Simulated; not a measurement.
# The series with 43 electrons, Lu²⁸⁺ to Po⁴¹⁺

Aim: how levels and radii change as the nucleus grows at a fixed number of electrons, each ion in its NIST ground configuration.

Method: scalar-relativistic Kohn-Sham, r2SCAN, spin-polarised, spherical densities, finite nucleus; open shells are filled with parallel spins first. Code: a radial shooting solver on a logarithmic mesh, Libxc functionals.

### 1 The system

| Item | Value |
| --- | --- |
| electrons | 43 |
| ions | Lu²⁸⁺, Hf²⁹⁺, Ta³⁰⁺, W³¹⁺, Re³²⁺, Os³³⁺, Ir³⁴⁺, Pt³⁵⁺, Au³⁶⁺, Hg³⁷⁺, Tl³⁸⁺, Pb³⁹⁺, Bi⁴⁰⁺, Po⁴¹⁺ |
| configuration | NIST ground configuration of each |

In the logs a row gives level, spin channel, occupation and eigenvalue; Etot, Ekin, Encl (electron-nucleus), Eh (Hartree) and Exc are energies, all in hartree; err is the last residual, it the number of iterations.

### 2 Lu²⁸⁺, [Kr] 4d7

Input:

```text
Z 71
configuration [Kr] 4d7 5s0 5p0
relativity scalar-relativistic
functional r2scan,r2scan
spin polarised
nucleus finite rms 5.37 fm
c 137.035999084
```

The log of the run:

```text
1s      1   1.0000       -2362.96483069
2s      1   1.0000        -433.53488828
2p      1   3.0000        -385.65977195
3s      1   1.0000        -126.56059566
3p      1   3.0000        -112.12318979
3d      1   5.0000         -94.92308287
4s      1   1.0000         -51.14788084
4p      1   3.0000         -45.96727439
4d      1   5.0000         -39.35074527
5s      1   0.0000         -26.67146946
5p      1   0.0000         -24.49012858
1s      2   1.0000       -2362.96456411
2s      2   1.0000        -433.38306146
2p      2   3.0000        -385.54114061
3s      2   1.0000        -126.53035303
3p      2   3.0000        -112.07825088
3d      2   5.0000         -94.81865073
4s      2   1.0000         -50.81920902
4p      2   3.0000         -45.64315272
4d      2   2.0000         -39.02570460
5s      2   0.0000         -26.49976385
5p      2   0.0000         -24.33405452
Etot -14185.480618876149
Ekin 15534.008519594245
Encl -33314.24834750979
Eh 3856.4601073075028
Exc -261.70089826810505
err 6.733440706132163e-06
it 11
```

The top filled level is 4d down, -1061.9 eV.

Sizes of the orbitals, from the radial functions (bohr):

```tsv
level	occupation	energy (eV)	<r>	outermost maximum (interpolated)	90 % within	nodes
4p up	3	-1250.8	0.4620	0.445	0.661	2
4p down	3	-1242.0	0.4626	0.445	0.662	2
4d up	5	-1070.8	0.4690	0.445	0.684	1
4d down	2	-1061.9	0.4697	0.445	0.686	1
5s up	0	-725.77	0.8037	0.811	1.12	4
5s down	0	-721.10	0.8073	0.814	1.12	4
5p up	0	-666.41	0.8422	0.851	1.17	3
5p down	0	-662.16	0.8465	0.855	1.18	3
```

Radial density 4πr²ρ:

```tsv
r (bohr)	4πr²ρ (e/bohr)
0.000803	4.527
0.00119	8.386
0.00174	14.94
0.00258	25.92
0.00379	42.05
0.00561	63.43
0.00830	84.82
0.0122	96.19
0.0180	91.76
0.0265	85.85
0.0392	105.3
0.0575	129.5
0.0852	109.6
0.126	103.6
0.185	110.2
0.274	52.24
0.402	47.29
0.595	24.81
0.874	1.960
```

### 3 Hf²⁹⁺, [Kr] 4d7

Input:

```text
Z 72
configuration [Kr] 4d7 5s0 5p0
relativity scalar-relativistic
functional r2scan,r2scan
spin polarised
nucleus finite rms 5.347 fm
c 137.035999084
```

The log of the run:

```text
1s      1   1.0000       -2440.13861104
2s      1   1.0000        -450.38990836
2p      1   3.0000        -400.06785409
3s      1   1.0000        -132.51944127
3p      1   3.0000        -117.41010416
3d      1   5.0000         -99.67100591
4s      1   1.0000         -53.99556343
4p      1   3.0000         -48.56537983
4d      1   5.0000         -41.71567417
5s      1   0.0000         -28.30511224
5p      1   0.0000         -26.00789845
1s      2   1.0000       -2440.13833058
2s      2   1.0000        -450.23354703
2p      2   3.0000        -399.94536183
3s      2   1.0000        -132.48826409
3p      2   3.0000        -117.36391323
3d      2   5.0000         -99.56354570
4s      2   1.0000         -53.65911212
4p      2   3.0000         -48.23374600
4d      2   2.0000         -41.38275701
5s      2   0.0000         -28.12874286
5p      2   0.0000         -25.84727886
Etot -14662.916888143047
Ekin 16103.744319367339
Encl -34432.499368207726
Eh 3932.5149223115577
Exc -266.6767616142182
err 6.384933424392965e-06
it 11
```

4d down is the highest filled level (-1126.1 eV).

### 4 Ta³⁰⁺, [Kr] 4d7

Input:

```text
Z 73
configuration [Kr] 4d7 5s0 5p0
relativity scalar-relativistic
functional r2scan,r2scan
spin polarised
nucleus finite rms 5.3507 fm
c 137.035999084
```

The log of the run:

```text
1s      1   1.0000       -2518.88381604
2s      1   1.0000        -467.66263785
2p      1   3.0000        -414.77209405
3s      1   1.0000        -138.63805181
3p      1   3.0000        -122.82543274
3d      1   5.0000        -104.53317597
4s      1   1.0000         -56.92397982
4p      1   3.0000         -51.23334057
4d      1   5.0000         -44.14546973
5s      1   0.0000         -29.98752713
5p      1   0.0000         -27.56961306
1s      2   1.0000       -2518.88352243
2s      2   1.0000        -467.50177577
2p      2   3.0000        -414.64574115
3s      2   1.0000        -138.60593797
3p      2   3.0000        -122.77799581
3d      2   5.0000        -104.42269820
4s      2   1.0000         -56.57974191
4p      2   3.0000         -50.89419738
4d      2   2.0000         -43.80467613
5s      2   0.0000         -29.80648569
5p      2   0.0000         -27.40445977
Etot -15149.58893421894
Ekin 16687.97234248023
Encl -35574.675537345065
Eh 4008.792613648135
Exc -271.67835300223885
err 6.0595725944318766e-06
it 11
```

Highest occupied level: 4d down at -1192.0 eV.

### 5 W³¹⁺, [Kr] 4d7

Input:

```text
Z 74
configuration [Kr] 4d7 5s0 5p0
relativity scalar-relativistic
functional r2scan,r2scan
spin polarised
nucleus finite rms 5.3658 fm
c 137.035999084
```

The log of the run:

```text
1s      1   1.0000       -2599.22756306
2s      1   1.0000        -485.36084353
2p      1   3.0000        -429.77392516
3s      1   1.0000        -144.91861798
3p      1   3.0000        -128.36971014
3d      1   5.0000        -109.50964415
4s      1   1.0000         -59.93393491
4p      1   3.0000         -53.97137968
4d      1   5.0000         -46.64015620
5s      1   0.0000         -31.71907876
5p      1   0.0000         -29.17537292
1s      2   1.0000       -2599.22725704
2s      2   1.0000        -485.19551581
2p      2   3.0000        -429.64371199
3s      2   1.0000        -144.88556515
3p      2   3.0000        -128.32103338
3d      2   5.0000        -109.39615918
4s      2   1.0000         -59.58190041
4p      2   3.0000         -53.62472783
4d      2   2.0000         -46.29148522
5s      2   0.0000         -31.53335641
5p      2   0.0000         -29.00569737
Etot -15645.595306581012
Ekin 17287.089038061244
Encl -36741.280189338475
Eh 4085.3024931465943
Exc -276.70664845037646
err 5.756315281852813e-06
it 11
```

Highest occupied level: 4d down at -1259.7 eV.

### 6 Re³²⁺, [Kr] 4d7

Input:

```text
Z 75
configuration [Kr] 4d7 5s0 5p0
relativity scalar-relativistic
functional r2scan,r2scan
spin polarised
nucleus finite rms 5.3698 fm
c 137.035999084
```

The log of the run:

```text
1s      1   1.0000       -2681.20199516
2s      1   1.0000        -503.49320633
2p      1   3.0000        -445.07479285
3s      1   1.0000        -151.36356278
3p      1   3.0000        -134.04348419
3d      1   5.0000        -114.60046447
4s      1   1.0000         -63.02631152
4p      1   3.0000         -56.77972895
4d      1   5.0000         -49.19976306
5s      1   0.0000         -33.50016675
5p      1   0.0000         -30.82528489
1s      2   1.0000       -2681.20167746
2s      2   1.0000        -503.32344969
2p      2   3.0000        -444.94071979
3s      2   1.0000        -151.32956825
3p      2   3.0000        -133.99357393
3d      2   5.0000        -114.48398258
4s      2   1.0000         -62.66646773
4p      2   3.0000         -56.42556717
4d      2   2.0000         -48.84321282
5s      2   0.0000         -33.30975346
5p      2   0.0000         -30.65109736
Etot -16151.047800392464
Ekin 17901.559022663554
Encl -37932.89845384511
Eh 4162.054392866061
Exc -281.76276207696793
err 5.473796229632354e-06
it 11
```

Highest occupied level: 4d down at -1329.1 eV.

### 7 Os³³⁺, [Kr] 4d7

Input:

```text
Z 76
configuration [Kr] 4d7 5s0 5p0
relativity scalar-relativistic
functional r2scan,r2scan
spin polarised
nucleus finite rms 5.4126 fm
c 137.035999084
```

The log of the run:

```text
1s      1   1.0000       -2764.81496470
2s      1   1.0000        -522.06513074
2p      1   3.0000        -460.67632446
3s      1   1.0000        -157.97458998
3p      1   3.0000        -139.84736404
3d      1   5.0000        -119.80573554
4s      1   1.0000         -66.20179210
4p      1   3.0000         -59.65864263
4d      1   5.0000         -51.82433623
5s      1   0.0000         -35.33111564
5p      1   0.0000         -32.51946572
1s      2   1.0000       -2764.81463599
2s      2   1.0000        -521.89098225
2p      2   3.0000        -460.53839202
3s      2   1.0000        -157.93965079
3p      2   3.0000        -139.79622662
3d      2   5.0000        -119.68626680
4s      2   1.0000         -65.83412447
4p      2   3.0000         -59.29696784
4d      2   2.0000         -51.45990402
5s      2   0.0000         -35.13600155
5p      2   0.0000         -32.34077639
Etot -16666.000003404835
Ekin 18531.564374296817
Encl -39149.77181387381
Eh 4239.054539377161
Exc -286.8471032049998
err 5.209658667179044e-06
it 11
```

The top filled level is 4d down, -1400.3 eV.

### 8 Ir³⁴⁺, [Kr] 4d7

Input:

```text
Z 77
configuration [Kr] 4d7 5s0 5p0
relativity scalar-relativistic
functional r2scan,r2scan
spin polarised
nucleus finite rms 5.4032 fm
c 137.035999084
```

The log of the run:

```text
1s      1   1.0000       -2850.12832562
2s      1   1.0000        -541.08997886
2p      1   3.0000        -476.57987537
3s      1   1.0000        -164.75523605
3p      1   3.0000        -145.78189009
3d      1   5.0000        -125.12548707
4s      1   1.0000         -69.46160516
4p      1   3.0000         -62.60835933
4d      1   5.0000         -54.51390629
5s      1   0.0000         -37.21246982
5p      1   0.0000         -34.25803137
1s      2   1.0000       -2850.12798669
2s      2   1.0000        -540.91147875
2p      2   3.0000        -476.43808400
3s      2   1.0000        -164.71934841
3p      2   3.0000        -145.72953224
3d      2   5.0000        -125.00304170
4s      2   1.0000         -69.08609622
4p      2   3.0000         -62.23916663
4d      2   2.0000         -54.14158847
5s      2   0.0000         -37.01264376
5p      2   0.0000         -34.07485031
Etot -17190.638260387906
Ekin 19177.94442790498
Encl -40392.93771048826
Eh 4316.316654030639
Exc -291.96163183526585
err 4.964083124564476e-06
it 11
```

Highest occupied level: 4d down at -1473.3 eV.

### 9 Pt³⁵⁺, [Kr] 4d7

Input:

```text
Z 78
configuration [Kr] 4d7 5s0 5p0
relativity scalar-relativistic
functional r2scan,r2scan
spin polarised
nucleus finite rms 5.427 fm
c 137.035999084
```

The log of the run:

```text
1s      1   1.0000       -2937.13645623
2s      1   1.0000        -560.57159340
2p      1   3.0000        -492.78723192
3s      1   1.0000        -171.70689300
3p      1   3.0000        -151.84773492
3d      1   5.0000        -130.55985462
4s      1   1.0000         -72.80635851
4p      1   3.0000         -65.62916051
4d      1   5.0000         -57.26853687
5s      1   0.0000         -39.14453182
5p      1   0.0000         -36.04111400
1s      2   1.0000       -2937.13610772
2s      2   1.0000        -560.38878151
2p      2   3.0000        -492.64158224
3s      2   1.0000        -171.67005284
3p      2   3.0000        -151.79416327
3d      2   5.0000        -130.43444261
4s      2   1.0000         -72.42298986
4p      2   3.0000         -65.25244344
4d      2   2.0000         -56.88832907
5s      2   0.0000         -38.93998228
5p      2   0.0000         -35.85344982
Etot -17724.985269363082
Ekin 19840.73111363103
Encl -41662.45482390679
Eh 4393.844809471833
Exc -297.10636855915743
err 4.73431993290766e-06
it 11
```

Highest occupied level: 4d down at -1548.0 eV.

### 10 Au³⁶⁺, [Kr] 4d7

Input:

```text
Z 79
configuration [Kr] 4d7 5s0 5p0
relativity scalar-relativistic
functional r2scan,r2scan
spin polarised
nucleus finite rms 5.4371 fm
c 137.035999084
```

The log of the run:

```text
1s      1   1.0000       -3025.88874176
2s      1   1.0000        -580.52200322
2p      1   3.0000        -509.29990420
3s      1   1.0000        -178.83284483
3p      1   3.0000        -158.04550030
3d      1   5.0000        -136.10890268
4s      1   1.0000         -76.23722643
4p      1   3.0000         -68.72131095
4d      1   5.0000         -60.08827504
5s      1   0.0000         -41.12783237
5p      1   0.0000         -37.86884327
1s      2   1.0000       -3025.88838439
2s      2   1.0000        -580.33492189
2p      2   3.0000        -509.15039684
3s      2   1.0000        -178.79504713
3p      2   3.0000        -157.99072185
3d      2   5.0000        -135.98053415
4s      2   1.0000         -75.84597754
4p      2   3.0000         -68.33706141
4d      2   2.0000         -59.70017205
5s      2   0.0000         -40.91854742
5p      2   0.0000         -37.67670527
Etot -18269.199179389692
Ekin 20520.63431714681
Encl -42959.20130975677
Eh 4471.65072335014
Exc -302.28291012987347
err 4.519908958932516e-06
it 11
```

The top filled level is 4d down, -1624.5 eV.

### 11 Hg³⁷⁺, [Kr] 4d7

Input:

```text
Z 80
configuration [Kr] 4d7 5s0 5p0
relativity scalar-relativistic
functional r2scan,r2scan
spin polarised
nucleus finite rms 5.4648 fm
c 137.035999084
```

The log of the run:

```text
1s      1   1.0000       -3116.40004518
2s      1   1.0000        -600.94840221
2p      1   3.0000        -526.11964152
3s      1   1.0000        -186.13528968
3p      1   3.0000        -164.37586519
3d      1   5.0000        -141.77275320
4s      1   1.0000         -79.75506952
4p      1   3.0000         -71.88510210
4d      1   5.0000         -62.97318716
5s      1   0.0000         -43.16278075
5p      1   0.0000         -39.74136047
1s      2   1.0000       -3116.39967960
2s      2   1.0000        -600.75709446
2p      2   3.0000        -525.96627720
3s      2   1.0000        -186.09652873
3p      2   3.0000        -164.31988698
3d      2   5.0000        -141.64143821
4s      2   1.0000         -79.35591891
4p      2   3.0000         -71.49331053
4d      2   2.0000         -62.57718304
5s      2   0.0000         -42.94874777
5p      2   0.0000         -39.54475679
Etot -18823.35476368272
Ekin 21217.94604304322
Encl -44283.550117432205
Eh 4549.741179803772
Exc -307.4918690975068
err 4.319306607636198e-06
it 11
```

4d down is the highest filled level (-1702.8 eV).

### 12 Tl³⁸⁺, [Kr] 4d7

Input:

```text
Z 81
configuration [Kr] 4d7 5s0 5p0
relativity scalar-relativistic
functional r2scan,r2scan
spin polarised
nucleus finite rms 5.4759 fm
c 137.035999084
```

The log of the run:

```text
1s      1   1.0000       -3208.72073953
2s      1   1.0000        -621.86349841
2p      1   3.0000        -543.24803234
3s      1   1.0000        -193.61772163
3p      1   3.0000        -170.83946996
3d      1   5.0000        -147.55148478
4s      1   1.0000         -83.36114508
4p      1   3.0000         -75.12081766
4d      1   5.0000         -65.92333017
5s      1   0.0000         -45.24994911
5p      1   0.0000         -41.65880700
1s      2   1.0000       -3208.72036644
2s      2   1.0000        -621.66800982
2p      2   3.0000        -543.09081180
3s      2   1.0000        -193.57799049
3p      2   3.0000        -170.78229944
3d      2   5.0000        -147.41723354
4s      2   1.0000         -82.95406965
4p      2   3.0000         -74.72147304
4d      2   2.0000         -65.51941817
5s      2   0.0000         -45.03115444
5p      2   0.0000         -41.45774549
Etot -19387.6150498025
Ekin 21933.41549239724
Encl -45636.42351575027
Eh 4628.127841736707
Exc -312.73486818617727
err 4.131845434202427e-06
it 11
```

The top filled level is 4d down, -1782.9 eV.

### 13 Pb³⁹⁺, [Kr] 4d7

Input:

```text
Z 82
configuration [Kr] 4d7 5s0 5p0
relativity scalar-relativistic
functional r2scan,r2scan
spin polarised
nucleus finite rms 5.5012 fm
c 137.035999084
```

The log of the run:

```text
1s      1   1.0000       -3302.86583866
2s      1   1.0000        -643.27494819
2p      1   3.0000        -560.68690389
3s      1   1.0000        -201.28248667
3p      1   3.0000        -177.43703027
3d      1   5.0000        -153.44523063
4s      1   1.0000         -87.05637302
4p      1   3.0000         -78.42876682
4d      1   5.0000         -68.93877871
5s      1   0.0000         -47.38977599
5p      1   0.0000         -43.62133391
1s      2   1.0000       -3302.86545851
2s      2   1.0000        -643.07532467
2p      2   3.0000        -560.52582767
3s      2   1.0000        -201.24177753
3p      2   3.0000        -177.37867483
3d      2   5.0000        -153.30805309
4s      2   1.0000         -86.64134888
4p      2   3.0000         -78.02185657
4d      2   2.0000         -68.52695121
5s      2   0.0000         -47.16620663
5p      2   0.0000         -43.41582324
Etot -19962.05741749102
Ekin 22667.35186050841
Encl -47018.214110224144
Eh 4706.817362830983
Exc -318.0125306062696
err 7.904543401272822e-06
it 10
```

The top filled level is 4d down, -1864.7 eV.

### 14 Bi⁴⁰⁺, [Kr] 4d7

Input:

```text
Z 83
configuration [Kr] 4d7 5s0 5p0
relativity scalar-relativistic
functional r2scan,r2scan
spin polarised
nucleus finite rms 5.5211 fm
c 137.035999084
```

The log of the run:

```text
1s      1   1.0000       -3398.88193977
2s      1   1.0000        -665.19543845
2p      1   3.0000        -578.43795849
3s      1   1.0000        -209.13312889
3p      1   3.0000        -184.16923906
3d      1   5.0000        -159.45409597
4s      1   1.0000         -90.84204530
4p      1   3.0000         -81.80925747
4d      1   5.0000         -72.01960404
5s      1   0.0000         -49.58285583
5p      1   0.0000         -45.62909698
1s      2   1.0000       -3398.88155342
2s      2   1.0000        -664.99172897
2p      2   3.0000        -578.27302785
3s      2   1.0000        -209.09143261
3p      2   3.0000        -184.10970669
3d      2   5.0000        -159.31400278
4s      2   1.0000         -90.41904818
4p      2   3.0000         -81.39476801
4d      2   2.0000         -71.59985298
5s      2   0.0000         -49.35449658
5p      2   0.0000         -45.41914384
Etot -20546.838112712754
Ekin 23420.481258689273
Encl -48429.81378587593
Eh 4785.820794205303
Exc -323.3263797314042
err 7.576859241733558e-06
it 10
```

The top filled level is 4d down, -1948.3 eV.

### 15 Po⁴¹⁺, [Kr] 4d7

Input:

```text
Z 84
configuration [Kr] 4d7 5s0 5p0
relativity scalar-relativistic
functional r2scan,r2scan
spin polarised
nucleus finite rms 5.5628 fm
c 137.035999084
```

The log of the run:

```text
1s      1   1.0000       -3496.78370197
2s      1   1.0000        -687.63300908
2p      1   3.0000        -596.50310875
3s      1   1.0000        -217.17212321
3p      1   3.0000        -191.03685247
3d      1   5.0000        -165.57822823
4s      1   1.0000         -94.71913437
4p      1   3.0000         -85.26261807
4d      1   5.0000         -75.16589011
5s      1   0.0000         -51.82965398
5p      1   0.0000         -47.68225870
1s      2   1.0000       -3496.78331002
2s      2   1.0000        -687.42526288
2p      2   3.0000        -596.33432478
3s      2   1.0000        -217.12942942
3p      2   3.0000        -190.97615113
3d      2   5.0000        -165.43522978
4s      2   1.0000         -94.28813969
4p      2   3.0000         -84.84053436
4d      2   2.0000         -74.73820657
5s      2   0.0000         -51.59648995
5p      2   0.0000         -47.46786994
Etot -21142.035890057316
Ekin 24193.120157695135
Encl -49871.623669431574
Eh 4865.144663581199
Exc -328.6770419020743
err 7.269138271461478e-06
it 10
```

4d down is the highest filled level (-2033.7 eV).

### 16 Results

```tsv
ion	E (hartree)	ε(4d down) (eV)	ε(5s up, empty) (eV)	ε(5s down, empty) (eV)	ε(5p up, empty) (eV)	ε(5p down, empty) (eV)	<r>(4d down) (bohr)
Lu²⁸⁺	-14185.4806	-1061.9	-725.77	-721.10	-666.41	-662.16	0.4697
Hf²⁹⁺	-14662.9169	-1126.1	-770.22	-765.42	-707.71	-703.34	0.4588
Ta³⁰⁺	-15149.5889	-1192.0	-816.00	-811.08	-750.21	-745.71	0.4483
W³¹⁺	-15645.5953	-1259.7	-863.12	-858.07	-793.90	-789.29	0.4384
Re³²⁺	-16151.0478	-1329.1	-911.59	-906.40	-838.80	-834.06	0.4289
Os³³⁺	-16666.0000	-1400.3	-961.41	-956.10	-884.90	-880.04	0.4198
Ir³⁴⁺	-17190.6383	-1473.3	-1012.6	-1007.2	-932.21	-927.22	0.4110
Pt³⁵⁺	-17724.9853	-1548.0	-1065.2	-1059.6	-980.73	-975.62	0.4027
Au³⁶⁺	-18269.1992	-1624.5	-1119.1	-1113.5	-1030.5	-1025.2	0.3946
Hg³⁷⁺	-18823.3548	-1702.8	-1174.5	-1168.7	-1081.4	-1076.1	0.3869
Tl³⁸⁺	-19387.6150	-1782.9	-1231.3	-1225.4	-1133.6	-1128.1	0.3795
Pb³⁹⁺	-19962.0574	-1864.7	-1289.5	-1283.5	-1187.0	-1181.4	0.3724
Bi⁴⁰⁺	-20546.8381	-1948.3	-1349.2	-1343.0	-1241.6	-1235.9	0.3655
Po⁴¹⁺	-21142.0359	-2033.7	-1410.4	-1404.0	-1297.5	-1291.7	0.3589
```

Between Lu²⁸⁺ and Po⁴¹⁺, 4d down binds 1.92 times more strongly and its mean radius falls by a factor 1.31. The order of these tabulated levels, which need not hold every outer shell, does not change along the series.

Run times: 14 timed runs behind this took 0.17 to 0.18 s of wall time each (median 0.17 s), on one thread (processor not recorded).
